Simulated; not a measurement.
# C: a stacking-fault curve, part 4 of 4

Aim: for C, slide the crystal rigidly across a (1 1 1) plane.

DFT LDA, scalar-relativistic, plane waves, PAW. Earlier steps stand in the parts before.

### 17 Point f = 0.583

input.yaml

```yaml
crystal:
  lattice:
    - [1.7834, -1.7834, 0.0]
    - [1.7834, 0.0, -1.7834]
    - [9.21411444, 6.09334278, 6.09334278]
  atoms:
    - { symbol: C, position: [0.50867014, 0.50867014, 0.2708666667] }
    - { symbol: C, position: [-0.06077986, -0.06077986, 0.1042] }
    - { symbol: C, position: [0.07812014, 0.07812014, 0.4375333333] }
    - { symbol: C, position: [0.21702014, 0.21702014, 0.7708666667] }
    - { symbol: C, position: [0.64757014, 0.64757014, 0.6042] }
    - { symbol: C, position: [-0.21352986, -0.21352986, 0.9375333333] }
    - { symbol: C, position: [0.43575764, 0.43575764, 0.3958666667] }
    - { symbol: C, position: [0.86630764, 0.86630764, 0.2292] }
    - { symbol: C, position: [0.00520764, 0.00520764, 0.5625333333] }
    - { symbol: C, position: [0.14410764, 0.14410764, 0.8958666667] }
    - { symbol: C, position: [-0.42534236, -0.42534236, 0.7292] }
    - { symbol: C, position: [0.29685764, 0.29685764, 0.0625333333] }
basis:
  ecutwfc: 420
kpoints:
  mp_grid: { grid: [10, 10, 2] }
hamiltonian:
  xc: lda
scf:
  occupations: { method: gaussian, width: 0.05 }
output:
  forces: true
  stress: true
  eigenvalues: true
  write_density: true
  write_potential: true
  elf: true
  volumetric_format: npy
```

Command:

```sh
$ dft run input.yaml --threads 2 --pin off --max-ram 5120MiB --backend cpu --events-out ev --progress --plain --runs-dir out
```

The log of the run:

```text
[... 27 lines left out ...]
SCF 1 converged in 6 iterations: F = -2912.145461 eV  dr2 = 1.38e-8
SCF converged after 6 iterations
Free energy (F): -2912.145461 eV
Harris-Foulkes:  -2912.145461 eV  (|F-HF|=1.00e-8)
Internal energy: -2912.145006 eV  (E = F + TS)
E sigma→0 (E₀):  -2912.145233 eV
Entropy (-TS):   -0.000455 eV (-0.038 meV/atom)
Fermi energy:    13.410134 eV
--- Per-component energies (eV) ---
  E_band       = 204.369933
  E_kinetic    = 1102.189886
  E_local      = -724.293915  (includes V_loc(G=0)·N_el)
  E_nonlocal   = 332.424693
  E_hartree    = 151.857775
  E_xc         = -578.867639
  E_vxc        = -720.457045  (∫ρ·V_xc dr)
  E_paw        = -1100.163152  (= ΣΔE_a)
  E_vpaw       = -89.209508  (= ΣTr[D̂ρ^β])
  E_aug_tail   = 0.000120  (compensation charges beyond the density's cutoff)
  E_ewald      = -2096.046765
  E_core_change = 0.753990  (= ΣΔE_core)
  E_smearing   = -0.000455  (= −TS)
  E_closure    = -0.000000  (closes the sum)
  Σ components = -2912.145461   (vs F -2912.145461, Δ=0.00e0)
--- Forces (eV/Å), atoms counted from 1 ---
  atom   1  C     -0.00836227    -0.04561249    -0.04561249
  atom   2  C      0.66571218    -0.13279937    -0.13279937
  atom   3  C     -0.03752192    -0.03768018    -0.03768018
  atom   4  C     -0.32125337    -0.14235683    -0.14235683
  atom   5  C     -0.05436592    -0.04564252    -0.04564252
  atom   6  C     -1.19053071    -2.12757760    -2.12757760
  atom   7  C      0.05436592     0.04564252     0.04564252
  atom   8  C      0.32125337     0.14235683     0.14235683
  atom   9  C      0.03752192     0.03768018     0.03768018
  atom  10  C     -0.66571218     0.13279937     0.13279937
  atom  11  C      0.00836227     0.04561249     0.04561249
  atom  12  C      1.19053071     2.12757760     2.12757760
  max |Σ_I F_I| component: 4.44e-16 eV/Å
--- Stress (GPa, compression-positive) ---
       -6.843909       8.419232       8.419232
        8.419232     -14.683039       8.071760
        8.419232       8.071760     -14.683039
  P = ⅓ Tr σ = -12.0700 GPa (-120.700 kbar)
--- Band table (eV; the first three rows and the last of 62) ---
  k-point 0: bands = ["-8.2479", "-7.5010", "-7.4403", "-5.2681", "-5.1635", "-2.4431", "-0.1314", "3.7279", "4.0847", "9.2817", "9.8617", "10.3069", "10.3426", "10.5309", "10.7200", "10.9397", "11.1966", "11.4272", "11.8768", "12.2098", "12.5235", "12.7365", "12.9075", "13.6110", "17.9956", "18.8585", "18.8980", "18.9813", "19.1901", "19.8295", "20.5451", "20.6303", "20.6615", "20.7359", "20.8068", "21.3651"]
  k-point 1: bands = ["-8.1014", "-7.9996", "-6.5593", "-6.4821", "-3.6721", "-3.5917", "1.2136", "1.5481", "6.4820", "6.9273", "10.3043", "10.3514", "10.5495", "10.6882", "10.8856", "11.2426", "11.5135", "11.7872", "11.8489", "12.1087", "12.5065", "12.6899", "12.7907", "12.9309", "18.3924", "18.5073", "18.7332", "19.4272", "19.7268", "19.7610", "19.8751", "19.9196", "20.8286", "21.1384", "21.2107", "21.2519"]
  k-point 2: bands = ["-7.9993", "-7.3172", "-7.1298", "-5.1542", "-4.7985", "-2.2534", "0.1318", "3.7304", "4.4480", "9.0926", "9.1344", "9.4443", "9.7361", "9.8288", "9.9936", "10.1853", "10.6846", "10.8094", "11.1532", "11.2080", "11.9465", "12.1195", "12.4883", "13.4341", "17.4408", "18.6221", "19.1989", "19.7295", "19.9100", "20.2575", "20.4574", "20.5997", "20.8640", "21.3400", "21.4736", "21.7207"]
  k-point 61: bands = ["-2.5278", "-2.4949", "-2.1038", "-1.7910", "-1.4942", "-0.2293", "0.2447", "0.3573", "1.2894", "1.2982", "2.8696", "2.9294", "5.3331", "5.8616", "6.8982", "6.9556", "7.2725", "7.9081", "8.1521", "8.1883", "8.7412", "9.8620", "9.8934", "10.5988", "16.2322", "17.9149", "18.0732", "18.4543", "19.1824", "19.6580", "20.9439", "21.0890", "22.0370", "22.1262", "22.1410", "22.4637"]
```

Wall time 2.5 s (2 threads of Intel Xeon 6975P-C (Granite Rapids), shared host); peak memory 0.46 GiB.

The maps below are laid out on this run's own conventional cell (a, b, c = 4.368, 2.522, 12.489 Å).

Density in a lattice plane of the grid's cell (edges 4.37 and 12.49 Å, at 0.000 of the third edge), which holds C.

Ten even steps from ' ' (0.10 e/Å³) to '@' (1.91 e/Å³):
```
----..  ..**%%**
@@%%..  ..++**##
%%==          --
@@++....      ==
@@%%@@%%::  ..**
..--@@**..    ..
  ::%%==..      
  ++@@%%****::  
  ::--==@@%%::  
      ..##++    
::    ==@@##==--
--    ==****@@@@
..        ..####
::....    ::%%##
@@@@==    ==@@@@
##%%::    ....::
####..        ..
@@@@****==    --
--==##%%==    ::
    ::::  ..::..
```
Columns run along the first of these edges and rows up along the second, over one cell in 8 and 20 even steps from the bottom left corner. Atoms in the plane (fractional): C at (0.78, 0.27), C at (0.04, 0.10), C at (0.52, 0.44), C at (0.99, 0.77), C at (0.25, 0.60), C at (0.72, 0.94), C at (0.83, 0.40), C at (0.10, 0.23), C at (0.57, 0.56), C at (0.04, 0.90), C at (0.30, 0.73), C at (0.36, 0.06).

ELF in the same plane.

Values, 12 rows by 6 columns:
```
0.38 0.58 0.07 0.32 0.31 0.85
0.93 0.48 0.05 0.05 0.05 0.34
0.17 0.93 0.18 0.49 0.05 0.60
0.06 0.72 0.89 0.14 0.05 0.05
0.20 0.46 0.70 0.62 0.52 0.16
0.05 0.04 0.19 0.92 0.65 0.05
0.59 0.05 0.52 0.15 0.93 0.19
0.25 0.05 0.05 0.05 0.58 0.92
0.84 0.38 0.27 0.10 0.57 0.50
0.86 0.78 0.08 0.05 0.05 0.11
0.24 0.89 0.29 0.63 0.06 0.36
0.05 0.20 0.69 0.25 0.60 0.52
```
Columns run along the first of these edges and rows up along the second, over one cell in 6 and 12 even steps from the bottom left corner. Atoms in the plane (fractional): C at (0.78, 0.27), C at (0.04, 0.10), C at (0.52, 0.44), C at (0.99, 0.77), C at (0.25, 0.60), C at (0.72, 0.94), C at (0.83, 0.40), C at (0.10, 0.23), C at (0.57, 0.56), C at (0.04, 0.90), C at (0.30, 0.73), C at (0.36, 0.06).

Both are smooth fields of the valence electrons: close to the nuclei they are not physical.

The highest ELF values outside the cores: 0.94 on the C–C line, 0.8 Å from C; 0.73 in the shell around C, 0.6 Å from C.

### 18 Changed: mp_grid.grid [5, 5, 1]

Edit input.yaml of step 17 so:

```diff
@@ -21,3 +21,3 @@
 kpoints:
-  mp_grid: { grid: [10, 10, 2] }
+  mp_grid: { grid: [5, 5, 1] }
 hamiltonian:
@@ -28,7 +28,3 @@
   forces: true
+  eigenvalues: true
   stress: true
-  eigenvalues: true
-  write_density: true
-  write_potential: true
-  elf: true
-  volumetric_format: npy
```

Command:

```sh
$ dft run input.yaml --threads 2 --pin off --max-ram 5120MiB --backend cpu --events-out ev --progress --plain --runs-dir out
```

The log of the run (excerpt; [...] marks lines left out):

```text
Warning: RAYON_NUM_THREADS=2 ignored (pool sized by the plan → 2); use --threads N
[...]
Pseudopotentials: kind: paw
Pseudopotential: C, paw, valence charge 4, recommended cutoff 420 eV (normal), C.paw
Functional definition: SPW92
[...]
Crystal: 12 atoms, lattice volume = 68.066 Å³
Basis set: ecut = 420 eV, 1357 PW (Γ)
Bands: 36, of which v1, the nominal top of the filled ones, is band 24 counted from 1 (23 counted from 0)
Symmetry: 4 space group operations
[...]
  atom   5  C     -0.07340442    -0.06639621    -0.06639621
  atom   6  C     -1.19349981    -2.16516542    -2.16516542
  atom   7  C      0.07340442     0.06639621     0.06639621
  atom   8  C      0.33114349     0.16405470     0.16405470
[...]
--- Stress (GPa, compression-positive) ---
       -6.995025       7.813013       7.813013
        7.813013     -14.385070       7.503795
        7.813013       7.503795     -14.385070
  P = ⅓ Tr σ = -11.9217 GPa (-119.217 kbar)
--- Band table (eV; the first three rows and the last of 9) ---
[...]
```

Wall time 0.47 s (2 threads of Intel Xeon 6975P-C (Granite Rapids), shared host); peak memory 0.36 GiB.

| run | ending | energy change | pressure (GPa) | gap (eV) | force (eV/Å) | cycles | time |
| --- | --- | --- | --- | --- | --- | --- | --- |
| step 17 | converged | 0 | -12.1 | 0.00 | 3.24 | 6 | 2.5 s |
| variant | converged | +9.8 meV/atom | -11.9 | 0.00 | 3.29 | 7 | 0.47 s |

Changing the k-point mesh moves the energy by +9.8 meV/atom, and the largest force goes from 3.24 to 3.29 eV/Å. Sampling errors of the energy have no fixed sign. These settings are too coarse to quote as the system's properties.

### 19 f = 0.750

input.yaml

```yaml
crystal:
  lattice:
    - [1.7834, -1.7834, 0.0]
    - [1.7834, 0.0, -1.7834]
    - [9.8087, 5.79605, 5.79605]
  atoms:
    - { symbol: C, position: [0.4635166667, 0.4635166667, 0.2708666667] }
    - { symbol: C, position: [-0.07815, -0.07815, 0.1042] }
    - { symbol: C, position: [0.0051833333, 0.0051833333, 0.4375333333] }
    - { symbol: C, position: [0.0885166667, 0.0885166667, 0.7708666667] }
    - { symbol: C, position: [0.54685, 0.54685, 0.6042] }
    - { symbol: C, position: [-0.3698166667, -0.3698166667, 0.9375333333] }
    - { symbol: C, position: [0.3697666667, 0.3697666667, 0.3958666667] }
    - { symbol: C, position: [0.8281, 0.8281, 0.2292] }
    - { symbol: C, position: [-0.0885666667, -0.0885666667, 0.5625333333] }
    - { symbol: C, position: [-0.0052333333, -0.0052333333, 0.8958666667] }
    - { symbol: C, position: [-0.5469, -0.5469, 0.7292] }
    - { symbol: C, position: [0.2864333333, 0.2864333333, 0.0625333333] }
basis:
  ecutwfc: 420
kpoints:
  mp_grid: { grid: [10, 10, 2] }
hamiltonian:
  xc: lda
scf:
  occupations: { method: gaussian, width: 0.05 }
output:
  forces: true
  stress: true
  eigenvalues: true
```

Command:

```sh
$ dft run input.yaml --threads 2 --pin off --max-ram 5120MiB --backend cpu --events-out ev --progress --plain --runs-dir out
```

The log of the run (excerpt; [...] marks lines left out):

```text
[...]
SCF converged after 6 iterations
Free energy (F): -2912.435047 eV
[...]
E sigma→0 (E₀):  -2912.434367 eV
Entropy (-TS):   -0.001360 eV (-0.113 meV/atom)
Fermi energy:    13.223720 eV
[...]
--- Forces (eV/Å), atoms counted from 1 ---
  atom   1  C     -0.09175742    -0.04208076    -0.04208076
  atom   2  C     -0.27858947     0.33652793     0.33652793
  atom   3  C     -0.05916968    -0.04844756    -0.04844756
[...]
  atom   5  C     -0.07573562    -0.05519574    -0.05519574
  atom   6  C     -3.84217880    -0.44270269    -0.44270269
  atom   7  C      0.07573562     0.05519574     0.05519574
  atom   8  C      0.27922368     0.17399743     0.17399743
[...]
--- Stress (GPa, compression-positive) ---
       -7.388650      10.510570      10.510570
       10.510571     -14.488633       1.079283
       10.510571       1.079283     -14.488633
  P = ⅓ Tr σ = -12.1220 GPa (-121.220 kbar)
--- Band table (eV; the first three rows and the last of 62) ---
[...]
```

Wall time 1.9 s (2 threads of Intel Xeon 6975P-C (Granite Rapids), shared host); peak memory 0.44 GiB.

### 20 Changed: chi_scale 0.0

Edit input.yaml of step 19 so:

```diff
@@ -26,5 +26,6 @@
   occupations: { method: gaussian, width: 0.05 }
+  initial_density: { chi_scale: 0.0 }
 output:
   forces: true
+  eigenvalues: true
   stress: true
-  eigenvalues: true
```

Command:

```sh
$ dft run input.yaml --threads 2 --pin off --max-ram 5120MiB --backend cpu --events-out ev --progress --plain --runs-dir out
```

The log of the run (excerpt; [...] marks lines left out):

```text
Warning: RAYON_NUM_THREADS=2 ignored (pool sized by the plan → 2); use --threads N
[...]
Pseudopotentials: kind: paw
Pseudopotential: C, paw, valence charge 4, recommended cutoff 420 eV (normal), C.paw
Functional definition: SPW92
[...]
Crystal: 12 atoms, lattice volume = 68.066 Å³
Basis set: ecut = 420 eV, 1343 PW (Γ)
Bands: 36, of which v1, the nominal top of the filled ones, is band 24 counted from 1 (23 counted from 0)
Symmetry: 4 space group operations
[...]
  atom   5  C     -0.07573017    -0.05518637    -0.05518637
  atom   6  C     -3.84217014    -0.44265500    -0.44265500
  atom   7  C      0.07573017     0.05518637     0.05518637
  atom   8  C      0.27926232     0.17403177     0.17403177
[...]
--- Stress (GPa, compression-positive) ---
       -7.388089      10.510680      10.510680
       10.510681     -14.488218       1.079276
       10.510681       1.079276     -14.488218
  P = ⅓ Tr σ = -12.1215 GPa (-121.215 kbar)
--- Band table (eV; the first three rows and the last of 62) ---
[...]
```

It took 2.3 s on 2 threads of Intel Xeon 6975P-C (Granite Rapids), shared host; peak memory 0.42 GiB.

| run | ending | energy change | pressure (GPa) | gap (eV) | force (eV/Å) | cycles | time |
| --- | --- | --- | --- | --- | --- | --- | --- |
| step 19 | converged | 0 | -12.1 | 0.00 | 3.89 | 6 | 1.9 s |
| variant | converged | 0.0 meV/atom | -12.1 | 0.00 | 3.89 | 8 | 2.3 s |

The changed start doesn't alter the result here (within 0.5 meV/atom). Cost: 8 SCF cycles against 6.

### 21 At f = 0.917

input.yaml

```yaml
crystal:
  lattice:
    - [1.7834, -1.7834, 0.0]
    - [1.7834, 0.0, -1.7834]
    - [10.40328556, 5.49875722, 5.49875722]
  atoms:
    - { symbol: C, position: [0.4183631933, 0.4183631933, 0.2708666667] }
    - { symbol: C, position: [-0.09552014, -0.09552014, 0.1042] }
    - { symbol: C, position: [-0.0677534733, -0.0677534733, 0.4375333333] }
    - { symbol: C, position: [-0.0399868067, -0.0399868067, 0.7708666667] }
    - { symbol: C, position: [0.44612986, 0.44612986, 0.6042] }
    - { symbol: C, position: [-0.5261034733, -0.5261034733, 0.9375333333] }
    - { symbol: C, position: [0.3037756933, 0.3037756933, 0.3958666667] }
    - { symbol: C, position: [0.78989236, 0.78989236, 0.2292] }
    - { symbol: C, position: [-0.1823409733, -0.1823409733, 0.5625333333] }
    - { symbol: C, position: [-0.1545743067, -0.1545743067, 0.8958666667] }
    - { symbol: C, position: [-0.66845764, -0.66845764, 0.7292] }
    - { symbol: C, position: [0.2760090267, 0.2760090267, 0.0625333333] }
basis:
  ecutwfc: 420
kpoints:
  mp_grid: { grid: [10, 10, 2] }
hamiltonian:
  xc: lda
scf:
  occupations: { method: gaussian, width: 0.05 }
output:
  forces: true
  stress: true
  eigenvalues: true
```

Command:

```sh
$ dft run input.yaml --threads 2 --pin off --max-ram 5120MiB --backend cpu --events-out ev --progress --plain --runs-dir out
```

The log of the run (excerpt; [...] marks lines left out):

```text
[...]
SCF converged after 6 iterations
Free energy (F): -2915.304900 eV
[...]
E sigma→0 (E₀):  -2915.304900 eV
Fermi energy:    14.889631 eV
[...]
--- Forces (eV/Å), atoms counted from 1 ---
  atom   1  C     -0.00874007     0.00257338     0.00257338
  atom   2  C     -0.06262854     0.11104675     0.11104675
  atom   3  C     -0.00336970     0.00097668     0.00097668
[...]
  atom   5  C     -0.02299296     0.00894769     0.00894769
  atom   6  C     -2.19025209     1.06363540     1.06363540
  atom   7  C      0.02299296    -0.00894769    -0.00894769
  atom   8  C      0.24037410    -0.07918129    -0.07918129
[...]
--- Stress (GPa, compression-positive) ---
       -2.405925       4.394930       4.394930
        4.394930     -18.513431      -6.728560
        4.394930      -6.728560     -18.513431
  P = ⅓ Tr σ = -13.1443 GPa (-131.443 kbar)
--- Band table (eV; the first three rows and the last of 62) ---
[...]
```

It took 1.9 s on 2 threads of Intel Xeon 6975P-C (Granite Rapids), shared host; peak memory 0.43 GiB.

### 22 The scan collected

All points in order; energies are free energies above the reference cell:

```csv
f,γ (mJ/m²),shear traction (GPa),gap on the mesh (eV)
0.000,0,0.0,4.15
0.083,1613,88.8,3.56
0.167,6294,162.5,2.51
0.250,12767,179.9,0.74
0.333,17418,0.2,0.00
0.417,14329,-97.4,0.00
0.500,11584,-49.1,0.00
0.583,10709,-2.1,0.00
0.667,10899,0.1,0.00
0.750,9866,-67.7,0.00
0.833,5594,-134.2,0.75
0.917,1520,-81.3,3.18
```

Where the gap reads zero, the mesh chosen for the insulator is on the coarse side.

### 23 Summary of results

The summary covers parts 1 to 4.

| quantity | value |
| --- | --- |
| highest fault energy sampled | 17418 mJ/m² at f = 0.333 |
| largest shear traction sampled | 179.9 GPa |
| step 3, run with occupations.method methfessel_paxton, occupations.width 0.01 (against step 2) | 0.0 meV/atom |
| step 6, run with total_charge -1 (against step 5) | converged, 9 SCF cycles; not a sound result |
| step 12, run with occupations.method cold, occupations.width 0.1 (against step 11) | 0.0 meV/atom |
| step 15, run with mixing.algorithm msr1, mixing.beta 0.3, mixing.ndim 2, accuracy medium, ecutwfc left out (against step 14) | 0.0 meV/atom |
| step 18, run with mp_grid.grid [5, 5, 1] (against step 17) | +9.8 meV/atom; the largest force goes from 3.24 to 3.29 eV/Å |
| step 20, run with chi_scale 0.0 (against step 19) | 0.0 meV/atom |

What this shows: Nothing is relaxed, so these energies are upper bounds; letting the layers move apart would lower them. The gap on the mesh, 4.15 eV at the start, reads zero at f = 0.333.

Counted by bands, a gap of 0.03 eV stays open on the mesh in one run that reads as metallic: the smearing reaches across it.
